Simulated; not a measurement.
# C₂H₇BFNO: a spread of methods and bases, part 2 of 2

Gaussian basis; the settings change from run to run.

## (7) LC-wPBE/def2-mTZVPP

Options: charge +1, multiplicity 2, coordinates scaled by 1.25, a grid of angular degree 47, the search for lower states set to off.

in.yaml reads:

```yaml
crystal:
  periodic: [false, false, false]
  atoms:
    - {symbol: C, position_ang: [-0.508664, -1.538335, 1.064268]}
    - {symbol: N, position_ang: [-0.122308, -0.072970, 0.084256]}
    - {symbol: C, position_ang: [1.574875, -0.036150, -0.506080]}
    - {symbol: B, position_ang: [-1.321522, 1.175589, -0.239760]}
    - {symbol: O, position_ang: [-1.076783, 2.598117, -1.149320]}
    - {symbol: F, position_ang: [-2.864496, 0.989280, 0.385851]}
    - {symbol: H, position_ang: [-1.803924, -1.499819, 1.476321]}
    - {symbol: H, position_ang: [0.297104, -1.615388, 2.171119]}
    - {symbol: H, position_ang: [-0.319569, -2.682513, 0.332522]}
    - {symbol: H, position_ang: [2.464870, -0.055109, 0.537218]}
    - {symbol: H, position_ang: [1.848210, -1.118005, -1.303524]}
    - {symbol: H, position_ang: [1.832168, 1.084894, -1.239276]}
    - {symbol: H, position_ang: [0.025660, 2.726908, -1.595095]}
basis:
  gaussian: {orbitals: def2-mTZVPP, final_grid: {core_spheres: 20, valence_spheres: 16, degree: 47}}
total_charge: 1
magnetization: {spin_polarized: true, initial_magnetization: 1}
hamiltonian: {xc: {name: LC-wPBE}}
scf: {lower_state_search: off}
```

The run is started by

```bash
$ dft run in.yaml --threads 2 --pin off --events-out ev --progress --plain --max-ram 32768MiB --backend cpu
```

Log, cut to the lines that bear on the results:

```text
Functional definition: LC-wPBE
  name "LC-wPBE"
  cite "Vydrov & Scuseria, J. Chem. Phys. 125, 234109 (2006) doi:10.1063/1.2409292"
  cite "Heyd & Scuseria, J. Chem. Phys. 120, 7274 (2004) doi:10.1063/1.1668634"
  cite "Ernzerhof & Perdew, J. Chem. Phys. 109, 3313 (1998) doi:10.1063/1.476928"
  cite "Perdew, Burke & Ernzerhof, Phys. Rev. Lett. 77, 3865 (1996) doi:10.1103/PhysRevLett.77.3865"
  parent pbe
[...]
1405 factors; their error is unknown
510 factors; integrals over basis functions are off by at most 3.5e-5 eV
[...]
mean field -9098.18034260 eV, -334.3519606226 hartree, gradient 7.8e-6 eV, S^2 0.761250; 0 other end points of the search recorded, 0 dependent functions left out
reference -9098.18034261 eV, -334.3519606228 hartree; 24, 23 occupied and 140, 141 virtual orbitals, 1405 factors
Total energy: -9098.18034261 eV, -334.3519606228 hartree
Checks for a lower state left out: stability, starts, cluster_reference, orbital_swaps, neighbouring_geometries, increment
```

It took 4.7 s on 2 threads of AMD EPYC 7R13, shared host; peak memory 0.31 GiB.

⟨S²⟩ 0.761.

## (8) wPBEh/def2-SVP

This run has unrestricted orbitals.

in.yaml reads:

```yaml
crystal:
  periodic: [false, false, false]
  atoms:
    - {symbol: C, position_ang: [-0.406931, -1.230668, 0.851415]}
    - {symbol: N, position_ang: [-0.097846, -0.058376, 0.067405]}
    - {symbol: C, position_ang: [1.259900, -0.028920, -0.404864]}
    - {symbol: B, position_ang: [-1.057217, 0.940471, -0.191808]}
    - {symbol: O, position_ang: [-0.861426, 2.078494, -0.919456]}
    - {symbol: F, position_ang: [-2.291597, 0.791424, 0.308681]}
    - {symbol: H, position_ang: [-1.443139, -1.199855, 1.181056]}
    - {symbol: H, position_ang: [0.237683, -1.292310, 1.736895]}
    - {symbol: H, position_ang: [-0.255655, -2.146010, 0.266017]}
    - {symbol: H, position_ang: [1.971896, -0.044087, 0.429774]}
    - {symbol: H, position_ang: [1.478568, -0.894404, -1.042820]}
    - {symbol: H, position_ang: [1.465734, 0.867915, -0.991421]}
    - {symbol: H, position_ang: [0.020528, 2.181526, -1.276076]}
basis:
  gaussian: {orbitals: def2-SVP}
magnetization: {spin_polarized: true, initial_magnetization: 0}
hamiltonian: {xc: {name: wPBEh}}
```

Same command.

Log, cut to the lines that bear on the results:

```text
Functional definition: wPBEh
  name "wPBEh"
  cite "Heyd, Scuseria & Ernzerhof, J. Chem. Phys. 118, 8207 (2003) doi:10.1063/1.1564060"
  cite "Krukau, Vydrov, Izmaylov & Scuseria, J. Chem. Phys. 125, 224106 (2006) doi:10.1063/1.2404663"
  cite "Heyd & Scuseria, J. Chem. Phys. 120, 7274 (2004) doi:10.1063/1.1668634"
  cite "Ernzerhof & Perdew, J. Chem. Phys. 109, 3313 (1998) doi:10.1063/1.476928"
  cite "Perdew, Burke & Ernzerhof, Phys. Rev. Lett. 77, 3865 (1996) doi:10.1103/PhysRevLett.77.3865"
  parent pbe
[...]
1339 factors; their error is unknown
101 factors; integrals over basis functions are off by at most 3.4e-7 eV
[...]
mean field -9106.40682978 eV, -334.6542784503 hartree, gradient 4.9e-5 eV, S^2 0.000000; 0 other end points of the search recorded, 0 dependent functions left out
reference -9106.40686352 eV, -334.6542796902 hartree; 24, 24 occupied and 95, 95 virtual orbitals, 1339 factors
Total energy: -9106.40686352 eV, -334.6542796902 hartree
```

Wall time 4 s (2 threads of AMD EPYC 7R13, shared host); peak memory 0.45 GiB.

⟨S²⟩ 0.000.

## (9) r2SCAN50/6-31G

Options: charge +1, multiplicity 2, a point charge of 1.00 e beside it.

in.yaml, as its differences from that of step 8:

```diff
@@ -17,4 +17,6 @@
 basis:
-  gaussian: {orbitals: def2-SVP}
-magnetization: {spin_polarized: true, initial_magnetization: 0}
-hamiltonian: {xc: {name: wPBEh}}
+  gaussian: {orbitals: 6-31G, point_charges: [{charge: 1.00, position_ang: [4.806, 0.584, -0.435]}]}
+total_charge: 1
+magnetization: {spin_polarized: true, initial_magnetization: 1}
+hamiltonian: {xc: {name: r2SCAN50}}
+output: {forces: true}
```

Same command.

Log, cut to the lines that bear on the results:

```text
Functional definition: r2SCAN50
  name "r2SCAN50"
  cite "Bursch, Neugebauer, Ehlert & Grimme, J. Chem. Phys. 156, 134105 (2022) doi:10.1063/5.0086040"
  cite "Furness, Kaplan, Ning, Perdew & Sun, J. Phys. Chem. Lett. 11, 8208 (2020) doi:10.1021/acs.jpclett.0c02405"
  cite "Furness, Kaplan, Ning, Perdew & Sun, J. Phys. Chem. Lett. 11, 9248 (2020) doi:10.1021/acs.jpclett.0c03077"
  parent r2scan
[...]
886 factors; integrals over basis functions are off by at most 2.4e-4 eV
[...]
mean field -9100.14731986 eV, -334.4242457034 hartree, gradient 2.1e-5 eV, S^2 0.760458; 0 other end points of the search recorded, 0 dependent functions left out
[...]
reference -9100.14732397 eV, -334.4242458543 hartree; 24, 23 occupied and 44, 45 virtual orbitals, 886 factors
Total energy: -9100.14732397 eV, -334.4242458543 hartree
[...]
Atom 3 at    -1.057217     0.940471    -0.191808 Å, force    -4.145913     4.377439    -1.243603 eV/Å
Atom 4 at    -0.861426     2.078494    -0.919456 Å, force     1.030147    -2.168937     0.975393 eV/Å
Atom 5 at    -2.291597     0.791424     0.308681 Å, force     0.666135    -0.612116     0.148876 eV/Å
Atom 6 at    -1.443139    -1.199855     1.181056 Å, force     0.227438     0.011517    -0.088385 eV/Å
Atom 7 at     0.237683    -1.292310     1.736895 Å, force    -0.007690     0.118927    -0.276970 eV/Å
Atom 8 at    -0.255655    -2.146010     0.266017 Å, force     0.088809     0.279468    -0.008771 eV/Å
Atom 9 at     1.971896    -0.044087     0.429774 Å, force    -0.631194    -0.165074     0.042560 eV/Å
Atom 10 at     1.478568    -0.894404    -1.042820 Å, force    -0.388001     0.113348     0.261586 eV/Å
Atom 11 at     1.465734     0.867915    -0.991421 Å, force    -0.235600    -0.268125     0.130726 eV/Å
Atom 12 at     0.020528     2.181526    -1.276076 Å, force    -0.083349     1.010351    -0.623136 eV/Å
Dipole moment:     1.094025    -0.822849     0.036585 e Å
```

It took 4.7 s on 2 threads of AMD EPYC 7R13, shared host; peak memory 0.29 GiB.

Largest force 6.156 eV/Å, ⟨S²⟩ 0.760.

## (10) SPW92/def2-TZVPP

Set apart from the defaults: charge -1, multiplicity 2, atoms shaken by 0.08 Å, a grid of angular degree 47, the search for lower states set to full.

in.yaml reads:

```yaml
crystal:
  periodic: [false, false, false]
  atoms:
    - {symbol: C, position_ang: [-0.335214, -1.253363, 0.722472]}
    - {symbol: N, position_ang: [-0.160954, 0.155215, 0.096364]}
    - {symbol: C, position_ang: [1.333192, -0.106316, -0.426206]}
    - {symbol: B, position_ang: [-1.043880, 0.941738, -0.194391]}
    - {symbol: O, position_ang: [-0.986490, 2.167340, -1.018434]}
    - {symbol: F, position_ang: [-2.341579, 0.768349, 0.264623]}
    - {symbol: H, position_ang: [-1.480968, -1.212558, 1.186996]}
    - {symbol: H, position_ang: [0.159492, -1.142952, 1.709090]}
    - {symbol: H, position_ang: [-0.263439, -2.274201, 0.307928]}
    - {symbol: H, position_ang: [2.030339, -0.099055, 0.392680]}
    - {symbol: H, position_ang: [1.484649, -0.962806, -0.966913]}
    - {symbol: H, position_ang: [1.512772, 0.971370, -0.888657]}
    - {symbol: H, position_ang: [0.071922, 2.241641, -1.227286]}
basis:
  gaussian: {orbitals: def2-TZVPP, final_grid: {core_spheres: 20, valence_spheres: 16, degree: 47}}
total_charge: -1
magnetization: {spin_polarized: true, initial_magnetization: 1}
hamiltonian: {xc: {name: SPW92}}
scf: {lower_state_search: full}
```

The run is started by

```bash
$ dft run in.yaml --threads 2 --pin off --events-out ev --progress --plain --max-ram 32768MiB --backend cuda --devices 0, --max-vram 18GiB
```

Log, cut to the lines that bear on the results:

```text
Functional definition: SPW92
  name "SPW92"
  cite "Dirac, Proc. Camb. Phil. Soc. 26, 376 (1930) doi:10.1017/S0305004100016108"
  cite "Slater, Phys. Rev. 81, 385 (1951) doi:10.1103/PhysRev.81.385"
  cite "Perdew & Wang, Phys. Rev. B 45, 13244 (1992) doi:10.1103/PhysRevB.45.13244"
[...]
1404 factors; their error is unknown
[...]
mean field -9049.72955744 eV, -332.5714271088 hartree, gradient 2.4e-5 eV, S^2 0.750515; 9 other end points of the search recorded, 0 dependent functions left out
reference -9049.72960008 eV, -332.5714286760 hartree; 25, 24 occupied and 259, 260 virtual orbitals, 1404 factors
Total energy: -9049.72960008 eV, -332.5714286760 hartree
```

It took 19 s on 1 × H100 (card shared with other runs) with 2 threads of AMD EPYC 7R13, shared host; peak host memory 0.89 GiB.

⟨S²⟩ 0.751.

## (11) The runs in one table

```
              level  charge  multiplicity               geometry  functions  energy (eV)   time
       r2SCAN/6-31G       1             2                relaxed         68    -9105.763  4.3 s
        HSE06/6-31G       0             1                relaxed         68    -9109.247  2.1 s
   B2PLYP/6-31++G**       0             1                relaxed        156    -9114.413  9.5 s
      wB97/def2-SVP       1             2                relaxed        119    -9104.807   21 s
     HF/aug-cc-pVDZ       1             2                 shaken        201    -9060.640   21 s
LC-wPBE/def2-mTZVPP       1             2                 scaled        164    -9098.180  4.7 s
     wPBEh/def2-SVP       0             1                relaxed        119    -9106.407    4 s
     r2SCAN50/6-31G       1             2  relaxed, point charge         68    -9100.147  4.7 s
   SPW92/def2-TZVPP      -1             2                 shaken        284    -9049.730   19 s
```

## (12) Outcome

What follows sums up all 2 parts.

| quantity | value |
| --- | --- |
| runs | 9 |
| quickest | HSE06/6-31G, 2.1 s |
| slowest | wB97/def2-SVP, 21 s |
| spread of total energies, same state and geometry | 8.0 eV |
| dipole, same state and geometry | 3.72 to 4.24 D |

**Reading.** wB97/def2-SVP took 10 times as long as HSE06/6-31G. The jobs differ in tasks and options as well as level. At the PBE0-D4/def2-TZVP geometry and in the same state, runs without warnings or point charges leave forces up to 1.61 eV/Å (HSE06/6-31G).
